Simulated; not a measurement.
# CH3Cl on InP (111), part 3 of 4

The task, for InP: adsorb CH3Cl from several starts and take the binding apart.

DFT PBE+D3(BJ), scalar-relativistic, plane waves, PAW.

### 5 The slab alone, frozen as in the lowest end

The COD entry's cell or inner coordinates are ideal or old and differ from later refinements, so a difference from it is no clean test against experiment.

input.yaml reads:

```yaml
crystal:
  lattice:
    - [8.3347933365, 0.0, 0.0]
    - [-4.1673966682, 7.2181427647, 0.0]
    - [0.0, 0.0, 24.4011314137]
  atoms:
    - { symbol: P, position: [0.5, 0.0, 0.3278536501] }
    - { symbol: P, position: [0.5, 0.5, 0.3278536501] }
    - { symbol: P, position: [0.0, 0.0, 0.3278536501] }
    - { symbol: P, position: [0.0, 0.5, 0.3278536501] }
    - { symbol: In, position: [0.1666666667, 0.8333333333, 0.3627154058] }
    - { symbol: In, position: [0.1666666667, 0.3333333333, 0.3627154058] }
    - { symbol: In, position: [0.6666666667, 0.8333333333, 0.3627154058] }
    - { symbol: In, position: [0.6666666667, 0.3333333333, 0.3627154058] }
    - { symbol: P, position: [0.6754701193, 0.8207470838, 0.4720818831] }
    - { symbol: P, position: [0.6798381342, 0.3588838152, 0.4753596505] }
    - { symbol: P, position: [0.1416285158, 0.8232936687, 0.4744459848] }
    - { symbol: P, position: [0.1666704813, 0.3333736964, 0.4750243134] }
    - { symbol: In, position: [0.3367489294, 0.678121056, 0.4897296393] }
    - { symbol: In, position: [0.3403330804, 0.162339472, 0.4882185669] }
    - { symbol: In, position: [0.8297087572, 0.6731584637, 0.5330964184] }
    - { symbol: In, position: [0.8216510287, 0.1597537054, 0.4897767463] }
basis:
  ecutwfc: 420
kpoints:
  mp_grid: { grid: [2, 2, 1] }
hamiltonian:
  xc: pbe
  dispersion: d3bj
scf:
  occupations: { method: gaussian, width: 0.05 }
output:
  forces: true
  eigenvalues: true
  write_density: true
  volumetric_format: npy
efield:
  axis: 3
  dipole_correction: true
  ramp_width: 0.04
```

Started as:

```
$ dft run input.yaml --threads 4 --pin off --max-ram 10240MiB --backend cpu --events-out ev --progress --plain --runs-dir out
```

Log:

```text
Warning: RAYON_NUM_THREADS=4 ignored (pool sized by the plan → 4); use --threads N
Engine: dft, aarch64-unknown-linux-gnu
Pseudopotentials: kind: paw
Pseudopotential: P, paw, valence charge 5, recommended cutoff 420 eV (normal), P.paw
Pseudopotential: In, paw, valence charge 13, recommended cutoff 420 eV (normal), In.paw
Functional definition: PBE
  parameter kappa = 0.804
  parameter beta = 0.06672455060314922
  exchange = pbe_x(kappa = kappa, mu = beta*pi^2/3)
  correlation = pbe_c(beta = beta)
Crystal: 16 atoms, lattice volume = 1468.014 Å³
Basis set: ecut = 420 eV, 28569 PW (Γ), exchange–correlation on 120×120×360 points (8 copies of the dense FFT grid, shifted against one another)
Bands: 88, of which v1, the nominal top of the filled ones, is band 72 counted from 1 (71 counted from 0)
Symmetry: 1 space group operations
Space group: P1 (ITA 1), of the structure as read, at distance tolerance 1.1e-4 Å
k-points: 4
Non-local potential: P, projectors of the file, l = 0: 2, l = 1: 2, l = 2: 2
Non-local potential: In, projectors of the file, l = 0: 2, l = 1: 2, l = 2: 2, l = 3: 2
PAW form: soft (Blöchl's): semilocal exchange-correlation on the pseudo side does not see the compensation charge
PAW one-centre angular grid: P, 110 points (default); XC on 64 Gauss nodes
PAW one-centre angular grid: In, 590 points (default); XC on 64 Gauss nodes
Initial density: superposition of atomic densities (neutral atoms: chi_scale 0, normalization atom), corrected by the library's trained network
Initial wavefunctions: pseudopotential atomic-orbital guess
Functional: x = pbe(κ = 0.804, μ = 0.2195149727645171), c = pbe(β = 0.06672455060314922)
SCF iter   1: F=—  HF=-50828.612132 eV  |F-HF|=—  |Δ(HF+E_count)|=         —  Δρ=1.77e-3  dr2=2.81e-1  ethr=1.77e-3  p=0.600 e·Å  D=7.39e-2 V/Å  ΔV_dip=-1.80 eV  dr2_dipole=7.12e-2  V_vac-E_F(+/−)=3.85/5.65 eV  ⟨swp⟩=8.2  Hψ=1630  notcnv=0  defer=14
efield: sawtooth ramp at fractional position 0.9105 (placed from the atoms, in the widest stretch of the axis that holds none; the zero of the levels goes with the place), width 0.0400; the density the first Hamiltonian is built on has a dipole p = 0.600 e·Å; the dipole correction subtracts the counter field D = 7.39e-2 V/Å, which shifts the + side's vacuum level by -1.80 eV against the − side's; the planar-averaged density in the ramp window peaks in size at 2.4e-6 e/Å³
preconditioner: auto → LDOS  [insulator: Δε(μ)=0.338 eV  Ē_g=12.488 eV  σ=0.050 eV  W_gap=0.51  n_scr=176 (ndim 8)  ℏωp=11.6 eV  f_vac=0.665  D(μ)=28.96/eV (n_scr^D=176)  ε∞_Penn≈1.9  β→1.0]
SCF iter   2: F=—  HF=-50828.607892 eV  |F-HF|=—  |Δ(HF+E_count)|=   4.24e-3  Δρ=1.12e-3  dr2=7.52e-2  ethr=1.95e-4  p=0.667 e·Å  D=8.22e-2 V/Å  ΔV_dip=-2.01 eV  dr2_dipole=1.13e-2  V_vac-E_F(+/−)=3.76/5.77 eV  ⟨swp⟩=3.2  Hψ=728  notcnv=0  defer=39
SCF iter   3: F=—  HF=-50828.606134 eV  |F-HF|=—  |Δ(HF+E_count)|=   1.76e-3  Δρ=1.17e-3  dr2=1.16e-1  ethr=5.22e-5  p=0.671 e·Å  D=8.27e-2 V/Å  ΔV_dip=-2.02 eV  dr2_dipole=2.54e-2  V_vac-E_F(+/−)=3.77/5.79 eV  ⟨swp⟩=2.0  Hψ=626  notcnv=0  defer=39
SCF iter   4: F=—  HF=-50828.599042 eV  |F-HF|=—  |Δ(HF+E_count)|=   7.09e-3  Δρ=5.61e-4  dr2=3.65e-2  ethr=5.22e-5  p=0.687 e·Å  D=8.47e-2 V/Å  ΔV_dip=-2.07 eV  dr2_dipole=7.20e-3  V_vac-E_F(+/−)=3.75/5.82 eV  ⟨swp⟩=2.0  Hψ=557  notcnv=0  defer=39
SCF iter   5: F=—  HF=-50828.598067 eV  |F-HF|=—  |Δ(HF+E_count)|=   9.75e-4  Δρ=4.19e-4  dr2=9.18e-3  ethr=2.53e-5  p=0.688 e·Å  D=8.48e-2 V/Å  ΔV_dip=-2.07 eV  dr2_dipole=4.36e-4  V_vac-E_F(+/−)=3.76/5.83 eV  ⟨swp⟩=1.2  Hψ=314  notcnv=0  defer=39
SCF iter   6: F=—  HF=-50828.597640 eV  |F-HF|=—  |Δ(HF+E_count)|=   4.27e-4  Δρ=3.09e-4  dr2=6.39e-3  ethr=6.38e-6  p=0.687 e·Å  D=8.47e-2 V/Å  ΔV_dip=-2.07 eV  dr2_dipole=4.85e-4  V_vac-E_F(+/−)=3.77/5.83 eV  ⟨swp⟩=2.0  Hψ=543  notcnv=0  defer=39
SCF iter   7: F=—  HF=-50828.597030 eV  |F-HF|=—  |Δ(HF+E_count)|=   6.10e-4  Δρ=2.25e-4  dr2=3.10e-3  ethr=4.44e-6  p=0.689 e·Å  D=8.50e-2 V/Å  ΔV_dip=-2.07 eV  dr2_dipole=3.99e-5  V_vac-E_F(+/−)=3.77/5.84 eV  ⟨swp⟩=1.8  Hψ=348  notcnv=0  defer=39
SCF iter   8: F=—  HF=-50828.596669 eV  |F-HF|=—  |Δ(HF+E_count)|=   3.61e-4  Δρ=1.28e-4  dr2=1.08e-3  ethr=2.15e-6  p=0.694 e·Å  D=8.55e-2 V/Å  ΔV_dip=-2.09 eV  dr2_dipole=5.53e-5  V_vac-E_F(+/−)=3.75/5.84 eV  ⟨swp⟩=2.0  Hψ=369  notcnv=0  defer=39
SCF iter   9: F=—  HF=-50828.596514 eV  |F-HF|=—  |Δ(HF+E_count)|=   1.56e-4  Δρ=6.03e-5  dr2=2.30e-4  ethr=7.52e-7  p=0.695 e·Å  D=8.57e-2 V/Å  ΔV_dip=-2.09 eV  dr2_dipole=3.12e-5  V_vac-E_F(+/−)=3.74/5.84 eV  ⟨swp⟩=2.0  Hψ=406  notcnv=0  defer=39
SCF iter  10: F=—  HF=-50828.596512 eV  |F-HF|=—  |Δ(HF+E_count)|=   1.76e-6  Δρ=2.79e-5  dr2=5.13e-5  ethr=1.59e-7  p=0.696 e·Å  D=8.58e-2 V/Å  ΔV_dip=-2.09 eV  dr2_dipole=9.46e-6  V_vac-E_F(+/−)=3.74/5.83 eV  ⟨swp⟩=2.2  Hψ=469  notcnv=0  defer=39
SCF iter  11: F=—  HF=-50828.596244 eV  |F-HF|=—  |Δ(HF+E_count)|=   2.68e-4  Δρ=1.73e-5  dr2=1.82e-5  ethr=3.56e-8  p=0.695 e·Å  D=8.57e-2 V/Å  ΔV_dip=-2.09 eV  dr2_dipole=1.05e-6  V_vac-E_F(+/−)=3.74/5.83 eV  ⟨swp⟩=2.0  Hψ=521  notcnv=0  defer=39
SCF iter  12: F=—  HF=-50828.596245 eV  |F-HF|=—  |Δ(HF+E_count)|=   8.46e-7  Δρ=9.77e-6  dr2=4.88e-6  ethr=1.26e-8  p=0.695 e·Å  D=8.56e-2 V/Å  ΔV_dip=-2.09 eV  dr2_dipole=1.40e-7  V_vac-E_F(+/−)=3.74/5.83 eV  ⟨swp⟩=2.0  Hψ=452  notcnv=0  defer=39
SCF iter  13: F=—  HF=-50828.596246 eV  |F-HF|=—  |Δ(HF+E_count)|=   7.43e-7  Δρ=4.98e-6  dr2=1.43e-6  ethr=3.39e-9  p=0.695 e·Å  D=8.56e-2 V/Å  ΔV_dip=-2.09 eV  dr2_dipole=2.44e-8  V_vac-E_F(+/−)=3.74/5.83 eV  ⟨swp⟩=2.5  Hψ=573  notcnv=0  defer=39
SCF iter  14: F=—  HF=-50828.596246 eV  |F-HF|=—  |Δ(HF+E_count)|=   2.16e-7  Δρ=3.24e-6  dr2=7.52e-7  ethr=9.90e-10  p=0.695 e·Å  D=8.56e-2 V/Å  ΔV_dip=-2.09 eV  dr2_dipole=6.81e-8  V_vac-E_F(+/−)=3.74/5.83 eV  ⟨swp⟩=2.0  Hψ=378  notcnv=0  defer=39
SCF iter  15: F=—  HF=-50828.596246 eV  |F-HF|=—  |Δ(HF+E_count)|=   1.31e-8  Δρ=1.88e-6  dr2=1.34e-7  ethr=5.22e-10  p=0.695 e·Å  D=8.56e-2 V/Å  ΔV_dip=-2.09 eV  dr2_dipole=3.44e-12  V_vac-E_F(+/−)=3.74/5.83 eV  ⟨swp⟩=2.0  Hψ=380  notcnv=0  defer=39
SCF iter  16: F=-50828.596246 eV  HF=-50828.596246 eV  |F-HF|=2.28e-8  |Δ(HF+E_count)|=   6.39e-8  Δρ=9.21e-7  dr2=4.62e-8  ethr=6.94e-11  p=0.695 e·Å  D=8.56e-2 V/Å  ΔV_dip=-2.09 eV  dr2_dipole=3.94e-9  V_vac-E_F(+/−)=3.74/5.83 eV  ⟨swp⟩=18.2  Hψ=2289  notcnv=0
SCF 1 converged in 16 iterations: F = -50828.596246 eV  dr2 = 4.62e-8
SCF converged after 16 iterations
Free energy (F): -50828.596246 eV
Harris-Foulkes:  -50828.596246 eV  (|F-HF|=2.28e-8)
Internal energy: -50828.558908 eV  (E = F + TS)
E sigma→0 (E₀):  -50828.577577 eV
Entropy (-TS):   -0.037339 eV (-2.334 meV/atom)
Fermi energy:    -1.466326 eV
Dipole field:    D = 0.085603 V/Å  (p = 0.694478 e·Å, saw-weighted, corrected)
Work function:   Φ+ = 3.7445 eV   Φ− = 5.8333 eV
Levels:          The Fermi level and band energies are counted from a zero that moves with the ramp; work functions are not
--- Per-component energies (eV) ---
  E_band       = -1647.420670
  E_kinetic    = 2487.684291
  E_local      = -80999.267257  (includes V_loc(G=0)·N_el)
  E_nonlocal   = 3208.570735
  E_hartree    = 38702.186806
  E_xc         = -2204.001682
  E_vxc        = -1266.076946  (∫ρ·V_xc dr)
  E_paw        = -37792.788080  (= ΣΔE_a)
  E_vpaw       = -2485.016132  (= ΣTr[D̂ρ^β])
  E_aug_tail   = 0.000233  (compensation charges beyond the density's cutoff)
  E_efield     = 0.029725  (sawtooth field / dipole correction)
  E_vefield    = 2.304702  (∫n·V_field dr)
  E_ewald      = 25772.319754
  E_disp       = -3.293432  (pairwise vdW)
  E_smearing   = -0.037339  (= −TS)
  E_closure    = -0.000000  (closes the sum)
  Σ components = -50828.596246   (vs F -50828.596246, Δ=0.00e0)
--- Forces (eV/Å), atoms counted from 1 ---
  atom   1  P     -0.00296262     0.00214834     0.24552927
  atom   2  P     -0.04280182    -0.03643435     0.09253733
  atom   3  P      0.00097523     0.05595547     0.09160651
  atom   4  P      0.04025702    -0.02244232     0.08314798
  atom   5  In    -0.13495983    -0.09311859    -0.11824818
  atom   6  In    -0.01237365     0.00706481    -0.17379720
  atom   7  In     0.12347593    -0.07148767    -0.27679372
  atom   8  In     0.01503077     0.16886986    -0.06804543
  atom   9  P     -0.02558740     0.04120433     0.16109170
  atom  10  P      0.06308364     0.01442184    -0.01153324
  atom  11  P     -0.00299889    -0.06519782     0.03668771
  atom  12  P     -0.05405866     0.01070594     0.08546168
  atom  13  In    -0.04969016     0.02316524    -0.07173076
  atom  14  In     0.04261260    -0.01174484     0.00480475
  atom  15  In     0.11030151    -0.08308722    -0.00293062
  atom  16  In    -0.07031657     0.05998598    -0.07782866
  max |Σ_I F_I| component: 4.09e-5 eV/Å
--- Band table (eV) ---
  k-point 0: bands = ["-16.6191", "-16.5987", "-16.5789", "-16.5746", "-16.4832", "-16.4801", "-16.4657", "-16.4569", "-16.4357", "-16.4337", "-16.4089", "-16.4015", "-16.3971", "-16.3899", "-16.3309", "-15.8193", "-15.8118", "-15.7136", "-15.7129", "-15.7062", "-15.5484", "-15.5478", "-15.5468", "-15.5157", "-15.4393", "-15.4299", "-15.4276", "-15.4201", "-15.4111", "-15.4076", "-15.3957", "-15.3928", "-15.3445", "-15.3382", "-15.3337", "-15.3231", "-15.3213", "-15.2855", "-15.2824", "-15.2810", "-12.7941", "-11.5210", "-11.4723", "-11.4595", "-11.4277", "-10.2543", "-10.2162", "-10.2077", "-7.6605", "-7.6434", "-7.3839", "-6.6473", "-6.6123", "-6.5998", "-5.8270", "-4.1153", "-3.9424", "-3.8821", "-3.7955", "-3.7340", "-3.7042", "-3.2808", "-2.6587", "-2.6574", "-2.6152", "-2.6000", "-2.5923", "-2.2991", "-2.1321", "-2.1188", "-1.4476", "-1.4402", "-1.4399", "-0.8823", "-0.3266", "-0.2570", "-0.1896", "-0.1530", "0.0429", "0.6112", "0.6506", "0.9237", "0.9523", "1.2123", "1.9824", "2.0817", "2.0864", "2.3554"]
  k-point 1: bands = ["-16.6070", "-16.5926", "-16.5697", "-16.5626", "-16.4948", "-16.4862", "-16.4747", "-16.4531", "-16.4375", "-16.4202", "-16.4177", "-16.4055", "-16.4014", "-16.3874", "-16.3464", "-15.8195", "-15.8105", "-15.7139", "-15.7132", "-15.7062", "-15.5333", "-15.5323", "-15.5261", "-15.5152", "-15.4493", "-15.4332", "-15.4289", "-15.4180", "-15.4136", "-15.4108", "-15.4026", "-15.3989", "-15.3406", "-15.3349", "-15.3280", "-15.3235", "-15.3156", "-15.3020", "-15.2971", "-15.2924", "-12.2974", "-12.2524", "-11.5342", "-11.4792", "-10.9620", "-10.9367", "-10.2517", "-10.2153", "-7.3508", "-7.1759", "-6.3669", "-6.2923", "-6.2174", "-5.9642", "-5.3918", "-5.0622", "-4.9093", "-4.7584", "-3.9305", "-3.8335", "-3.8109", "-3.6674", "-3.6626", "-3.5627", "-3.4293", "-3.2302", "-2.4622", "-2.1233", "-2.1156", "-2.0889", "-1.8523", "-1.7544", "-1.4550", "-0.2083", "-0.1587", "0.0057", "0.4181", "0.5395", "1.2152", "1.3652", "1.6066", "1.7806", "1.8183", "2.0033", "2.4217", "2.5860", "2.6897", "2.7896"]
  k-point 2: bands = ["-16.6082", "-16.5924", "-16.5686", "-16.5637", "-16.4949", "-16.4832", "-16.4743", "-16.4548", "-16.4385", "-16.4227", "-16.4150", "-16.4042", "-16.4005", "-16.3887", "-16.3470", "-15.8195", "-15.8106", "-15.7140", "-15.7131", "-15.7062", "-15.5330", "-15.5326", "-15.5253", "-15.5160", "-15.4495", "-15.4343", "-15.4268", "-15.4180", "-15.4138", "-15.4104", "-15.4029", "-15.3995", "-15.3402", "-15.3344", "-15.3290", "-15.3245", "-15.3145", "-15.3013", "-15.2973", "-15.2929", "-12.3068", "-12.2422", "-11.5223", "-11.4920", "-10.9621", "-10.9365", "-10.2507", "-10.2164", "-7.3567", "-7.1717", "-6.3693", "-6.2945", "-6.2036", "-5.9717", "-5.3933", "-5.0636", "-4.9079", "-4.7559", "-3.9325", "-3.8377", "-3.7948", "-3.6680", "-3.6624", "-3.5734", "-3.4392", "-3.2187", "-2.4600", "-2.1220", "-2.1159", "-2.0887", "-1.8524", "-1.7555", "-1.4562", "-0.2225", "-0.1457", "0.0093", "0.4125", "0.5325", "1.2068", "1.3614", "1.6117", "1.7977", "1.8348", "1.9968", "2.4086", "2.5870", "2.6627", "2.8008"]
  k-point 3: bands = ["-16.6101", "-16.5910", "-16.5682", "-16.5649", "-16.4903", "-16.4836", "-16.4712", "-16.4594", "-16.4388", "-16.4272", "-16.4133", "-16.4004", "-16.3995", "-16.3913", "-16.3476", "-15.8180", "-15.8124", "-15.7137", "-15.7133", "-15.7063", "-15.5332", "-15.5318", "-15.5247", "-15.5173", "-15.4492", "-15.4357", "-15.4272", "-15.4153", "-15.4147", "-15.4083", "-15.4030", "-15.4018", "-15.3384", "-15.3330", "-15.3314", "-15.3276", "-15.3114", "-15.3015", "-15.2963", "-15.2944", "-12.3360", "-12.2031", "-11.5303", "-11.4962", "-10.9582", "-10.9406", "-10.2436", "-10.2229", "-7.3532", "-7.1747", "-6.3347", "-6.3233", "-6.1793", "-6.0016", "-5.3750", "-5.0764", "-4.9134", "-4.7511", "-3.9458", "-3.8321", "-3.7688", "-3.6708", "-3.6574", "-3.6070", "-3.4485", "-3.2071", "-2.4469", "-2.1286", "-2.1127", "-2.0931", "-1.8456", "-1.7607", "-1.4649", "-0.2332", "-0.0839", "-0.0137", "0.3885", "0.5383", "1.1964", "1.3460", "1.6168", "1.8462", "1.8469", "1.9821", "2.3863", "2.5993", "2.6100", "2.8197"]
```

Wall time 15 s (4 threads of Arm Neoverse V1, shared host); peak memory 3 GiB.

From the log: work function 3.74 eV (top face), 5.83 eV (bottom face); dipole along +c 0.694 e·Å per cell.

Plane-averaged electrostatic potential energy of an electron across the slab, counted from the Fermi level:

z (Å), V (eV) and a bar:
```
     2.17       5.83 ##############################
     2.44       5.83 ##############################
     2.98       5.83 ##############################
     3.25       5.83 ##############################
     3.52       5.83 ##############################
     3.80       5.83 ##############################
     4.34       5.83 ##############################
     4.61       5.83 ##############################
     4.88       5.83 ##############################
     5.15       5.82 ##############################
     5.69       5.78 ##############################
     5.96       5.73 ##############################
     6.24       5.61 ##############################
     6.51       5.34 #############################
     7.05       3.61 ##########################
     7.32       1.09 ######################
     7.59      -2.96 ###############
     8.13      -9.23 #####
     8.40      -9.80 ####
     8.68      -8.24 #######
     8.95      -6.47 ##########
     9.49      -1.75 #################
     9.76       1.03 ######################
    10.03       2.43 ########################
    10.30       2.66 #########################
    10.84      -0.61 ###################
    11.12      -5.33 ###########
    11.39     -10.12 ####
    11.66     -12.26 
    12.20      -8.05 #######
    12.47      -4.97 ############
    12.74      -2.42 ################
    13.01      -0.65 ###################
    13.56       1.41 #######################
    13.83       2.38 ########################
    14.10       3.04 #########################
    14.64       3.54 ##########################
    14.91       3.63 ##########################
    15.18       3.68 ##########################
    15.45       3.71 ##########################
    16.00       3.74 ###########################
    16.27       3.74 ###########################
    16.54       3.74 ###########################
    16.81       3.74 ###########################
    17.35       3.74 ###########################
    17.62       3.74 ###########################
    17.89       3.74 ###########################
    18.17       3.74 ###########################
    18.71       3.74 ###########################
    18.98       3.74 ###########################
```

Density in a lattice plane of the grid's cell (edges 8.33 and 24.40 Å, at 0.821 of the third edge), which holds In and P. It is the smooth density of the valence electrons, not physical close to the nuclei.

Ten even steps from ' ' (0.00 e/Å³) to '@' (5.81 e/Å³):
```
                
                
                
                
                
                
                
                
                
  ..            
  ..      ....  
  ..      ..    
  @@::    @@::  
                
                
                
                
                
                
                
```
Columns run along the first of these edges and rows up along the second, over one cell in 8 and 20 even steps from the bottom left corner. Atoms in the plane (fractional): In at (0.17, 0.36), In at (0.67, 0.36), P at (0.68, 0.47), P at (0.14, 0.47).

(Continued in part 4 of 4.)
